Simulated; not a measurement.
**Rb2FeCuF6: structure and electronic properties**

Aim: for Rb2FeCuF6, find the equilibrium cell, see whether it has a gap, which orbitals make up the states near it and how charge is shared and compare with the cell as listed.

Computed with an electronic-structure code (DFT PBE, scalar-relativistic, plane waves, PAW, unless a step's input says otherwise).

## 1. Starting point

It takes space group Fm-3m (No. 225, cubic). The conventional cell has a = 8.451 Å, b = 8.451 Å, c = 8.451 Å, α = 90.00°, β = 90.00°, γ = 90.00°. Around Rb (site symmetry -43m) lie 12 F at 2.99 Å. Fe (site symmetry m-3m) has 6 F at 2.01 Å as nearest neighbours. Cu (site symmetry m-3m) is surrounded by 6 F at 2.21 Å. Around F (site symmetry 4mm) lie 1 Fe at 2.01 Å and 1 Cu at 2.21 Å.

Coordinates:

```
CELL_PARAMETERS angstrom
0.00000 4.22571 4.22571
4.22571 0.00000 4.22571
4.22571 4.22571 0.00000
ATOMIC_POSITIONS crystal
Rb 0.25000 0.25000 0.25000
Rb 0.75000 0.75000 0.75000
Fe 0.00000 0.00000 0.00000
Cu 0.50000 0.50000 0.50000
F 0.23815 0.23815 0.76185
F 0.23815 0.76185 0.76185
F 0.76185 0.76185 0.23815
F 0.23815 0.76185 0.23815
F 0.76185 0.23815 0.76185
F 0.76185 0.23815 0.23815
```

The structure comes from the Materials Project (structure only).

## 2. Quick check of gap, pressure and forces

The input, input.yaml:

```yaml
crystal:
  lattice:
    - [0.0, 4.2257119434, 4.2257119434]
    - [4.2257119434, 0.0, 4.2257119434]
    - [4.2257119434, 4.2257119434, 0.0]
  atoms:
    - { symbol: Rb, position: [0.25, 0.25, 0.25] }
    - { symbol: Rb, position: [0.75, 0.75, 0.75] }
    - { symbol: Fe, position: [0.0, 0.0, 0.0], spin: 4.0 }
    - { symbol: Cu, position: [0.5, 0.5, 0.5] }
    - { symbol: F, position: [0.238147, 0.238147, 0.761853] }
    - { symbol: F, position: [0.238147, 0.761853, 0.761853] }
    - { symbol: F, position: [0.761853, 0.761853, 0.238147] }
    - { symbol: F, position: [0.238147, 0.761853, 0.238147] }
    - { symbol: F, position: [0.761853, 0.238147, 0.761853] }
    - { symbol: F, position: [0.761853, 0.238147, 0.238147] }
basis:
  ecutwfc: 420
kpoints:
  mp_grid: { grid: [4, 4, 4] }
hamiltonian:
  xc: pbe
scf:
  occupations: { method: gaussian, width: 0.1 }
  lower_state_search: "off"
output:
  forces: true
  stress: true
  eigenvalues: true
  populations: true
magnetization:
  spin_polarized: true
```

On the command line:

```bash
dft run input.yaml --threads 2 --pin off --max-ram 5120MiB --backend cpu --events-out ev --progress --plain --runs-dir out
```

The program printed, shortened:

```text
[...]
SCF converged after 32 iterations
Magnetization: 4.5801 μB (49.7901 up, 45.2099 down)
Absolute magnetization: 4.7067 μB (∫|ρ↑−ρ↓|, with the PAW one-centre terms)
Spin contamination: 0.1319 ħ² per cell (⟨S²⟩ above its minimum at these occupations)
[...]
Free energy (F): -22496.207594 eV
[...]
E sigma→0 (E₀):  -22496.187747 eV
Entropy (-TS):   -0.039695 eV (-3.970 meV/atom)
Fermi energy:    6.647024 eV
[...]
--- Forces (eV/Å), atoms counted from 1 ---
  atom   1  Rb    -0.00000000    -0.00000000     0.00000000
  atom   2  Rb    -0.00000000     0.00000000     0.00000000
  atom   3  Fe    -0.00000000     0.00000000    -0.00000000
[...]
  atom   8  F      0.00000000    -0.01367509    -0.00000000
[...]
--- Stress (GPa, compression-positive) ---
        0.040331      -0.000000      -0.000000
       -0.000000       0.040331      -0.000000
       -0.000000      -0.000000       0.040331
  P = ⅓ Tr σ = 0.0403 GPa (0.403 kbar)
--- Band table (eV; the first three rows and the last of 16) ---
[...]
--- Löwdin populations: 10 sites ---
  site symbol       q [e]    m [muB]
     0     Rb      8.1659     0.0011
     1     Rb      8.1659     0.0011
     2     Fe     14.4029     3.9382
     3     Cu     18.0576    -0.0211
     4      F      7.6458     0.1066
     5      F      7.6458     0.1066
     6      F      7.6458     0.1066
     7      F      7.6458     0.1066
     8      F      7.6458     0.1066
     9      F      7.6458     0.1066
  spilling = 0.003506 (of n_electrons = 95.000000)
```

Wall time 46 s (2 threads of AMD EPYC (Zen 3), shared host); peak memory 0.56 GiB.

By site:

```csv
atom,moment in the atom's sphere (μB),Löwdin electrons
Rb1,0.00,8.17
Rb2,0.00,8.17
Fe3,3.74,14.40
Cu4,-0.02,18.06
F5,0.08,7.65
F6,0.08,7.65
F7,0.08,7.65
F8,0.08,7.65
F9,0.08,7.65
F10,0.08,7.65
```

The Löwdin counts miss 0.33 of the 95 electrons, which the atomic orbitals do not span, so they are no charges.

From the probe: pressure 0.0 GPa, largest force 0.01 eV/Å, gap on this mesh none (metal). By this gap the next run takes a mesh of 8×8×8.

## 3. Full relaxation

Changes to input.yaml since step 2:

```diff
@@ -8,3 +8,3 @@
     - { symbol: Rb, position: [0.75, 0.75, 0.75] }
-    - { symbol: Fe, position: [0.0, 0.0, 0.0], spin: 4.0 }
+    - { symbol: Fe, position: [0.0, 0.0, 0.0], spin: 4.11 }
     - { symbol: Cu, position: [0.5, 0.5, 0.5] }
@@ -19,3 +19,3 @@
 kpoints:
-  mp_grid: { grid: [4, 4, 4] }
+  mp_grid: { grid: [8, 8, 8] }
 hamiltonian:
@@ -24,3 +24,2 @@
   occupations: { method: gaussian, width: 0.1 }
-  lower_state_search: "off"
 output:
@@ -32 +31,6 @@
   spin_polarized: true
+relax:
+  adjacent_minimum: "off"
+  f_tol: 0.005
+  max_steps: 80
+  cell: { stress_tol: 0.05 }
```

On the command line:

```bash
dft run input.yaml --threads 2 --pin off --max-ram 5120MiB --backend cpu --events-out ev --progress --plain --runs-dir out
```

The program printed:

```text
Warning: where an SCF of this run starts from atoms to list the orders of its open shells, Fe (site 2, from 0) starts with 4.00 μB on its 3d shell, in the place of the 4.11 μB that the deck gives it: its open shells can hold no more by Hund's first rule. To start from spheres of the given moment, type scf.initial_density.shell_occupations: []
Warning: RAYON_NUM_THREADS=2 ignored (pool sized by the plan → 2); use --threads N
Engine: dft, x86_64-unknown-linux-gnu
Pseudopotentials: kind: paw
Pseudopotential: Rb, paw, valence charge 9, recommended cutoff 420 eV (normal), Rb.paw
Pseudopotential: Fe, paw, valence charge 16, recommended cutoff 420 eV (normal), Fe.paw
Pseudopotential: Cu, paw, valence charge 19, recommended cutoff 420 eV (normal), Cu.paw
Pseudopotential: F, paw, valence charge 7, recommended cutoff 420 eV (normal), F.paw
Functional definition: PBE
  parameter kappa = 0.804
  parameter beta = 0.06672455060314922
  exchange = pbe_x(kappa = kappa, mu = beta*pi^2/3)
  correlation = pbe_c(beta = beta)
Crystal: 10 atoms, lattice volume = 150.914 Å³
Basis set: ecut = 420 eV, 2891 PW (Γ), exchange–correlation on 80×80×80 points (8 copies of the dense FFT grid, shifted against one another)
Bands: 60, of which v1, the nominal top of the filled ones, is band 48 counted from 1 (47 counted from 0)
Symmetry: 48 space group operations
Space group: Fm-3m (ITA 225), of the structure as read, at distance tolerance 5.3e-5 Å
Magnetic group: BNS 225.116 (UNI 1618), of the structure as read, at distance tolerance 5.3e-5 Å
k-points: 29 of 512
Non-local potential: Rb, projectors of the file, l = 0: 3, l = 1: 2, l = 2: 2
Non-local potential: Fe, projectors of the file, l = 0: 3, l = 1: 2, l = 2: 3, l = 3: 1
Non-local potential: Cu, projectors of the file, l = 0: 3, l = 1: 2, l = 2: 3, l = 3: 1
Non-local potential: F, projectors of the file, l = 0: 2, l = 1: 2, l = 2: 1
PAW form: soft (Blöchl's): semilocal exchange-correlation on the pseudo side does not see the compensation charge
PAW one-centre angular grid: Rb, 110 points (default); XC on 64 Gauss nodes
PAW one-centre angular grid: Fe, 590 points (default); XC on 64 Gauss nodes
PAW one-centre angular grid: Cu, 590 points (default); XC on 64 Gauss nodes
PAW one-centre angular grid: F, 110 points (default); XC on 64 Gauss nodes
Initial density: superposition of atomic densities (chi_scale 0.1, normalization cell, long waves kept (reshape's long-wave potential 0.01 eV rms))
Starting moments: Σ|m| = 4.11 μB on 1 of 10 sites
Initial wavefunctions: pseudopotential atomic-orbital guess
Functional: x = pbe(κ = 0.804, μ = 0.2195149727645171), c = pbe(β = 0.06672455060314922)
SCF iter   1: F=—  HF=-22510.719721 eV  |F-HF|=—  |Δ(HF+E_count)|=         —  Δρ=1.26e-1 (↑1.07e-1 ↓1.26e-1)  dr2=6.55e1  dr2_m=3.25e-1  M=4.455 μB ∫|m|=4.455 μB  β_m=0.30  ethr=3.10e-3  ⟨swp⟩=7.9  Hψ=14276  notcnv=0  defer=9
Mixer restart at iter 1: flushing history
preconditioner: auto → Kerker (q_TF=auto, 2.526 Å⁻¹)  [metal: Δε(μ)=0.010 eV  Ē_g=13.220 eV  σ=0.100 eV  W_gap=0.05  n_scr=50 (ndim 8)  ℏωp=26.2 eV  f_vac=0.014  D(μ)=6.71/eV (n_scr^D=58)]
spin=Collinear: Kerker preconditioning applied to the charge; magnetization (m = ρ↑ − ρ↓) channel mixes plain (no charge-response kernel on spin).
SCF iter   2: F=—  HF=-22499.065061 eV  |F-HF|=—  |Δ(HF+E_count)|=    1.17e1  Δρ=4.18e-2 (↑4.15e-2 ↓4.18e-2)  dr2=9.91e0  dr2_m=5.24e-1  M=4.891 μB ∫|m|=4.897 μB  β_m=0.36  ethr=3.10e-3  ⟨swp⟩=3.5  Hψ=8068  notcnv=0  defer=274
SCF iter   3: F=—  HF=-22496.872569 eV  |F-HF|=—  |Δ(HF+E_count)|=    2.19e0  Δρ=2.01e-2 (↑2.01e-2 ↓1.82e-2)  dr2=2.33e0  dr2_m=1.83e-1  M=4.749 μB ∫|m|=4.772 μB  β_m=0.54  ethr=3.10e-3  ⟨swp⟩=2.9  Hψ=5935  notcnv=0  defer=274
SCF iter   4: F=—  HF=-22496.326465 eV  |F-HF|=—  |Δ(HF+E_count)|=   5.46e-1  Δρ=1.69e-2 (↑1.21e-2 ↓1.69e-2)  dr2=1.29e0  dr2_m=9.08e-2  M=4.930 μB ∫|m|=4.969 μB  β_m=0.54  ethr=2.46e-3  ⟨swp⟩=2.8  Hψ=6425  notcnv=0  defer=278
SCF iter   5: F=—  HF=-22496.359346 eV  |F-HF|=—  |Δ(HF+E_count)|=   3.29e-2  Δρ=2.60e-2 (↑2.60e-2 ↓1.82e-2)  dr2=1.95e0  dr2_m=9.93e-2  M=4.297 μB ∫|m|=4.512 μB  β_m=0.51  ethr=1.35e-3  ⟨swp⟩=2.7  Hψ=6544  notcnv=0  defer=273
SCF iter   6: F=—  HF=-22496.253051 eV  |F-HF|=—  |Δ(HF+E_count)|=   1.06e-1  Δρ=4.13e-3 (↑4.13e-3 ↓3.14e-3)  dr2=1.34e-1  dr2_m=2.29e-3  M=4.586 μB ∫|m|=4.671 μB  β_m=0.57  ethr=1.35e-3  ⟨swp⟩=2.3  Hψ=4792  notcnv=0  defer=261
SCF iter   7: F=—  HF=-22496.214450 eV  |F-HF|=—  |Δ(HF+E_count)|=         —  Δρ=1.95e-3 (↑1.82e-3 ↓1.95e-3)  dr2=4.02e-2  dr2_m=1.00e-4  M=4.599 μB ∫|m|=4.691 μB  β_m=0.57  ethr=1.41e-4  ⟨swp⟩=2.2  Hψ=6043  notcnv=0  defer=262
Mixer restart at iter 7: flushing history
SCF iter   8: F=—  HF=-22496.212938 eV  |F-HF|=—  |Δ(HF+E_count)|=   1.51e-3  Δρ=2.05e-3 (↑2.05e-3 ↓1.94e-3)  dr2=2.57e-2  dr2_m=2.16e-3  M=4.546 μB ∫|m|=4.672 μB  β_m=0.79  ethr=4.23e-5  ⟨swp⟩=2.0  Hψ=3918  notcnv=0  defer=262
SCF iter   9: F=—  HF=-22496.216981 eV  |F-HF|=—  |Δ(HF+E_count)|=   4.04e-3  Δρ=6.45e-3 (↑6.45e-3 ↓4.81e-3)  dr2=1.30e-1  dr2_m=1.11e-2  M=4.707 μB ∫|m|=4.756 μB  β_m=0.27  ethr=2.70e-5  ⟨swp⟩=2.0  Hψ=6381  notcnv=0  defer=262  recentre
SCF iter  10: F=—  HF=-22496.210069 eV  |F-HF|=—  |Δ(HF+E_count)|=   6.91e-3  Δρ=1.16e-3 (↑1.09e-3 ↓1.16e-3)  dr2=9.53e-3  dr2_m=6.87e-4  M=4.558 μB ∫|m|=4.678 μB  β_m=0.50  ethr=2.70e-5  ⟨swp⟩=2.2  Hψ=6425  notcnv=0  defer=259
SCF iter  11: F=—  HF=-22496.208025 eV  |F-HF|=—  |Δ(HF+E_count)|=   2.04e-3  Δρ=1.63e-3 (↑1.63e-3 ↓1.14e-3)  dr2=7.88e-3  dr2_m=9.49e-4  M=4.532 μB ∫|m|=4.672 μB  β_m=0.62  ethr=1.00e-5  ⟨swp⟩=2.0  Hψ=4792  notcnv=0  defer=261
SCF iter  12: F=—  HF=-22496.207825 eV  |F-HF|=—  |Δ(HF+E_count)|=   2.00e-4  Δρ=5.51e-4 (↑5.51e-4 ↓3.22e-4)  dr2=1.15e-3  dr2_m=8.22e-5  M=4.547 μB ∫|m|=4.680 μB  β_m=0.62  ethr=8.29e-6  ⟨swp⟩=1.0  Hψ=3480  notcnv=0  defer=261
SCF iter  13: F=—  HF=-22496.207729 eV  |F-HF|=—  |Δ(HF+E_count)|=   9.59e-5  Δρ=3.14e-4 (↑2.81e-4 ↓3.14e-4)  dr2=2.09e-4  dr2_m=6.66e-5  M=4.566 μB ∫|m|=4.687 μB  β_m=0.81  ethr=1.21e-6  ⟨swp⟩=2.0  Hψ=3656  notcnv=0  defer=262
SCF iter  14: F=—  HF=-22496.207775 eV  |F-HF|=—  |Δ(HF+E_count)|=   4.61e-5  Δρ=3.46e-4 (↑3.46e-4 ↓2.34e-4)  dr2=2.48e-4  dr2_m=4.88e-5  M=4.570 μB ∫|m|=4.687 μB  β_m=0.90  ethr=2.20e-7  ⟨swp⟩=2.0  Hψ=4323  notcnv=0  defer=262
SCF iter  15: F=—  HF=-22496.207764 eV  |F-HF|=—  |Δ(HF+E_count)|=   1.12e-5  Δρ=4.26e-5 (↑3.74e-5 ↓4.26e-5)  dr2=5.31e-6  dr2_m=5.00e-7  M=4.565 μB ∫|m|=4.685 μB  β_m=0.84  ethr=2.20e-7  ⟨swp⟩=2.0  Hψ=3767  notcnv=0  defer=262
SCF iter  16: F=—  HF=-22496.207615 eV  |F-HF|=—  |Δ(HF+E_count)|=   1.49e-4  Δρ=3.20e-5 (↑1.26e-5 ↓3.20e-5)  dr2=2.84e-6  dr2_m=2.43e-7  M=4.565 μB ∫|m|=4.685 μB  β_m=0.92  ethr=5.59e-9  ⟨swp⟩=2.1  Hψ=5937  notcnv=0  defer=262
SCF iter  17: F=—  HF=-22496.207616 eV  |F-HF|=—  |Δ(HF+E_count)|=   6.24e-7  Δρ=1.53e-5 (↑1.53e-5 ↓1.05e-5)  dr2=2.83e-7  dr2_m=1.33e-7  M=4.566 μB ∫|m|=4.685 μB  β_m=0.96  ethr=2.99e-9  ⟨swp⟩=1.7  Hψ=4678  notcnv=0  defer=262
SCF iter  18: F=—  HF=-22496.207616 eV  |F-HF|=—  |Δ(HF+E_count)|=   7.82e-8  Δρ=1.24e-5 (↑1.24e-5 ↓1.10e-5)  dr2=3.53e-7  dr2_m=1.04e-7  M=4.566 μB ∫|m|=4.685 μB  β_m=0.98  ethr=2.98e-10  ⟨swp⟩=2.0  Hψ=5938  notcnv=0  defer=262
SCF iter  19: F=—  HF=-22496.207616 eV  |F-HF|=—  |Δ(HF+E_count)|=   1.30e-8  Δρ=4.81e-6 (↑4.81e-6 ↓3.81e-6)  dr2=6.17e-8  dr2_m=1.14e-8  M=4.566 μB ∫|m|=4.685 μB  β_m=0.73  ethr=2.98e-10  ⟨swp⟩=1.5  Hψ=3608  notcnv=0  defer=262
SCF iter  20: F=-22496.207616 eV  HF=-22496.207616 eV  |F-HF|=5.60e-8  |Δ(HF+E_count)|=  1.67e-10  Δρ=4.33e-6 (↑4.33e-6 ↓3.91e-6)  dr2=6.14e-8  dr2_m=1.10e-8  M=4.566 μB ∫|m|=4.685 μB  ethr=6.49e-11  ⟨swp⟩=11.8  Hψ=14943  notcnv=0
SCF 1 converged in 20 iterations: F = -22496.207616 eV  dr2 = 6.14e-8
relax step   1: F+E_penalty+E_count = -22496.20761611 eV  Δ(F+E_penalty+E_count) = +0.000e0 eV  max|allowed force component| = 9.527e-3 eV/Å  Δτ_max = 0.0000 Å  P = +0.041 GPa  Ω = 150.914 Å³  (20 SCF iters, dr2 threshold 1.00e-7 eV, accepted)
[... 20 lines left out ...]
relax step   2: F+E_penalty+E_count = -22496.20737358 eV  Δ(F+E_penalty+E_count) = +2.425e-4 eV  max|allowed force component| = 7.071e-3 eV/Å  Δτ_max = 0.0005 Å  P = +0.011 GPa  Ω = 151.007 Å³  energy of the carried Pulay correction = -2.815e-4 eV  (12 SCF iters, dr2 threshold 5.67e-9 eV, accepted)
[... 18 lines left out ...]
relax step   3: F+E_penalty+E_count = -22496.20714776 eV  Δ(F+E_penalty+E_count) = +2.258e-4 eV  max|allowed force component| = 1.402e-3 eV/Å  Δτ_max = 0.0008 Å  P = -0.005 GPa  Ω = 151.088 Å³  energy of the carried Pulay correction = -5.287e-4 eV  (13 SCF iters, dr2 threshold 3.13e-9 eV, accepted)
[... 15 lines left out ...]
relax step   4: F+E_penalty+E_count = -22496.20761899 eV  Δ(F+E_penalty+E_count) = -4.712e-4 eV  max|allowed force component| = 1.404e-3 eV/Å  Δτ_max = 0.0000 Å  P = +0.002 GPa  Ω = 151.088 Å³  stress off target by 1.61e-3 GPa  SCF on the basis re-selected at this cell (its energy is not comparable with the rows above)  (9 SCF iters)
basis re-selected at this cell: Δ(F+E_penalty+E_count) = -4.712e-4 eV, ΔP = +0.007 GPa vs the last step (what re-selecting the basis moved, of the pressure what is left beyond the Pulay correction that the steps carried, after the strain that the cell walked since its last selection, with what the two solves' SCF thresholds leave and, on support functions, any second-order correction that the steps lacked; it is no measure of the basis error at this ecutwfc). This SCF's stress stands 1.61e-3 GPa from its target on what of the cell is left free (relax.cell.stress_tol is 5.00e-2 GPa) and its largest allowed force component is 1.40e-3 eV/Å (relax.f_tol is 5.00e-3 eV/Å): within both
SCF converged after 9 iterations
Magnetization: 4.5727 μB (49.7864 up, 45.2136 down)
Absolute magnetization: 4.7084 μB (∫|ρ↑−ρ↓|, with the PAW one-centre terms)
Spin contamination: 0.1352 ħ² per cell (⟨S²⟩ above its minimum at these occupations)
Per-site moments (μB) at R_I (Å): [(-4.971714795868495e-5, 1.233747125965232), (-4.971714795874494e-5, 1.2337471259652317), (3.737919343107663, 0.8300237165753609), (-0.025064726677538954, 0.9137533942373283), (0.08333388495169622, 0.8300237165753609), (0.08333388495169664, 0.8300237165753614), (0.08333388495169655, 0.8300237165753614), (0.08333388495169647, 0.830023716575361), (0.08333388495169648, 0.8300237165753614), (0.08333388495169648, 0.830023716575361)]
Free energy (F): -22496.207619 eV
Harris-Foulkes:  -22496.207619 eV  (|F-HF|=3.64e-12)
Internal energy: -22496.165964 eV  (E = F + TS)
E sigma→0 (E₀):  -22496.186791 eV
Entropy (-TS):   -0.041655 eV (-4.166 meV/atom)
Fermi energy:    6.637797 eV
--- Per-component energies (eV) ---
  E_band       = -1210.359682
  E_kinetic    = 2256.798285
  E_local      = -13799.947304  (includes V_loc(G=0)·N_el)
  E_nonlocal   = 1428.517047
  E_hartree    = 5652.787766
  E_xc         = -941.149162
  E_vxc        = -1146.181093  (∫ρ·V_xc dr)
  E_paw        = -9487.944657  (= ΣΔE_a)
  E_vpaw       = -1255.135549  (= ΣTr[D̂ρ^β])
  E_aug_tail   = 0.013364  (compensation charges beyond the density's cutoff)
  E_ewald      = -7605.241304
  E_smearing   = -0.041655  (= −TS)
  E_closure    = 0.000000  (closes the sum)
  Σ components = -22496.207619   (vs F -22496.207619, Δ=0.00e0)
--- Forces (eV/Å), atoms counted from 1 ---
  atom   1  Rb     0.00000000     0.00000000     0.00000000
  atom   2  Rb    -0.00000000    -0.00000000    -0.00000000
  atom   3  Fe     0.00000000     0.00000000    -0.00000000
  atom   4  Cu     0.00000000    -0.00000000    -0.00000000
  atom   5  F      0.00000000     0.00000000    -0.00140402
  atom   6  F      0.00140402    -0.00000000    -0.00000000
  atom   7  F     -0.00000000    -0.00000000     0.00140402
  atom   8  F      0.00000000    -0.00140402     0.00000000
  atom   9  F     -0.00000000     0.00140402    -0.00000000
  atom  10  F     -0.00140402     0.00000000     0.00000000
  max |Σ_I F_I| component: 1.95e-18 eV/Å
--- Stress (GPa, compression-positive) ---
        0.001606      -0.000000      -0.000000
       -0.000000       0.001606      -0.000000
       -0.000000      -0.000000       0.001606
  P = ⅓ Tr σ = 0.0016 GPa (0.016 kbar)
--- Band table (eV; the first three rows and the last of 58) ---
  k-point 0 ↑: bands = ["-104.0700", "-84.5796", "-61.5045", "-61.5045", "-61.5045", "-50.5806", "-50.5806", "-50.5806", "-19.2050", "-19.0983", "-16.8866", "-16.5775", "-16.5775", "-16.5775", "-16.5013", "-16.5013", "-3.6016", "-3.6016", "-3.6016", "-3.3036", "-3.3036", "-3.3036", "-0.8414", "-0.0626", "-0.0626", "0.8404", "0.8404", "0.8404", "0.9394", "0.9394", "0.9394", "2.3689", "2.3689", "2.3689", "2.6114", "2.6114", "2.6114", "2.8616", "2.8616", "2.8616", "3.1393", "3.1393", "3.1393", "4.3476", "4.3476", "5.7897", "5.7897", "5.7897", "6.6941", "6.6941", "8.7108", "12.6458", "12.6458", "12.6458", "12.8303", "12.8303", "13.8926", "15.6633", "15.6633", "15.6633"]
[... 3 lines left out ...]
--- Relaxed structure (3 steps of the walk, 3 accepted, 1 SCFs on fresh bases) ---
  F+E_penalty+E_count = -22496.20761899 eV   max|allowed force component| = 1.404e-3 eV/Å   (the final SCF, on the basis selected at the relaxed cell)
  cell:  # Å, volume = 151.0884 Å³
    - [1.9689831185710786e-34, 4.227338450455005, 4.227338450455005]
    - [4.227338450455005, 4.0126054759052775e-34, 4.227338450455005]
    - [4.227338450455005, 4.227338450455005, 3.1154418259725865e-34]
  atoms:
    - { symbol: Rb, position: [0.25, 0.25, 0.25] }
    - { symbol: Rb, position: [0.75, 0.75, 0.75] }
    - { symbol: Fe, position: [5.131453288854137e-21, 1.88079096131566e-36, -2.5657266444270694e-21] }
    - { symbol: Cu, position: [0.5, 0.5, 0.5] }
    - { symbol: F, position: [0.23799593177035314, 0.23799593177035314, 0.7620040682296468] }
    - { symbol: F, position: [0.23799593177035328, 0.7620040682296467, 0.7620040682296467] }
    - { symbol: F, position: [0.7620040682296467, 0.7620040682296467, 0.23799593177035328] }
    - { symbol: F, position: [0.23799593177035316, 0.7620040682296468, 0.23799593177035316] }
    - { symbol: F, position: [0.7620040682296467, 0.23799593177035328, 0.7620040682296467] }
    - { symbol: F, position: [0.7620040682296468, 0.23799593177035316, 0.23799593177035316] }
--- Löwdin populations: 10 sites ---
  site symbol       q [e]    m [muB]
     0     Rb      8.1661     0.0010
     1     Rb      8.1661     0.0010
     2     Fe     14.4025     3.9380
     3     Cu     18.0577    -0.0276
     4      F      7.6458     0.1065
     5      F      7.6458     0.1065
     6      F      7.6458     0.1065
     7      F      7.6458     0.1065
     8      F      7.6458     0.1065
     9      F      7.6458     0.1065
  spilling = 0.003505 (of n_electrons = 95.000000)
```

It took 5.7 min on 2 threads of AMD EPYC (Zen 3), shared host; peak memory 0.77 GiB.

Relaxation path:

```
step  E - E(step 1) (eV/cell)  largest force component (eV/Å)  pressure (GPa)  volume (Å³)
   1                   0.0000                          0.0095            0.04       150.91
   2                   0.0002                          0.0071            0.01       151.01
   3                   0.0005                          0.0014           -0.01       151.09
   4                   0.0000                          0.0014            0.00       151.09
```

Step 1 is the start. Step 4 repeats the geometry before it on a plane-wave basis chosen anew for that cell, so its energy need not be comparable with the rows above.

Lengths and angles in the start's conventional setting:

|  | before | after | change |
| --- | --- | --- | --- |
| a (Å) | 8.451 | 8.455 | 0.0 % |
| b (Å) | 8.451 | 8.455 | 0.0 % |
| c (Å) | 8.451 | 8.455 | 0.0 % |
| volume (Å³/atom) | 15.09 | 15.11 | +0.1 % |
| shortest distance (Å) | 2.013 | 2.012 | 0.0 % |
| space group (0.01 Å) | Fm-3m | Fm-3m | same |

Forces and stress were held to the start's 48 operations: a distortion of lower symmetry was not tested.

By site:

```
atom  moment in the atom's sphere (μB)  Löwdin electrons
 Rb1                              0.00              8.17
 Rb2                              0.00              8.17
 Fe3                              3.74             14.40
 Cu4                             -0.03             18.06
  F5                              0.08              7.65
  F6                              0.08              7.65
  F7                              0.08              7.65
  F8                              0.08              7.65
  F9                              0.08              7.65
 F10                              0.08              7.65
```

The Löwdin counts miss 0.33 of the 95 electrons, which the atomic orbitals do not span, so they are no charges.

(Part 1 of 3 ends here.)
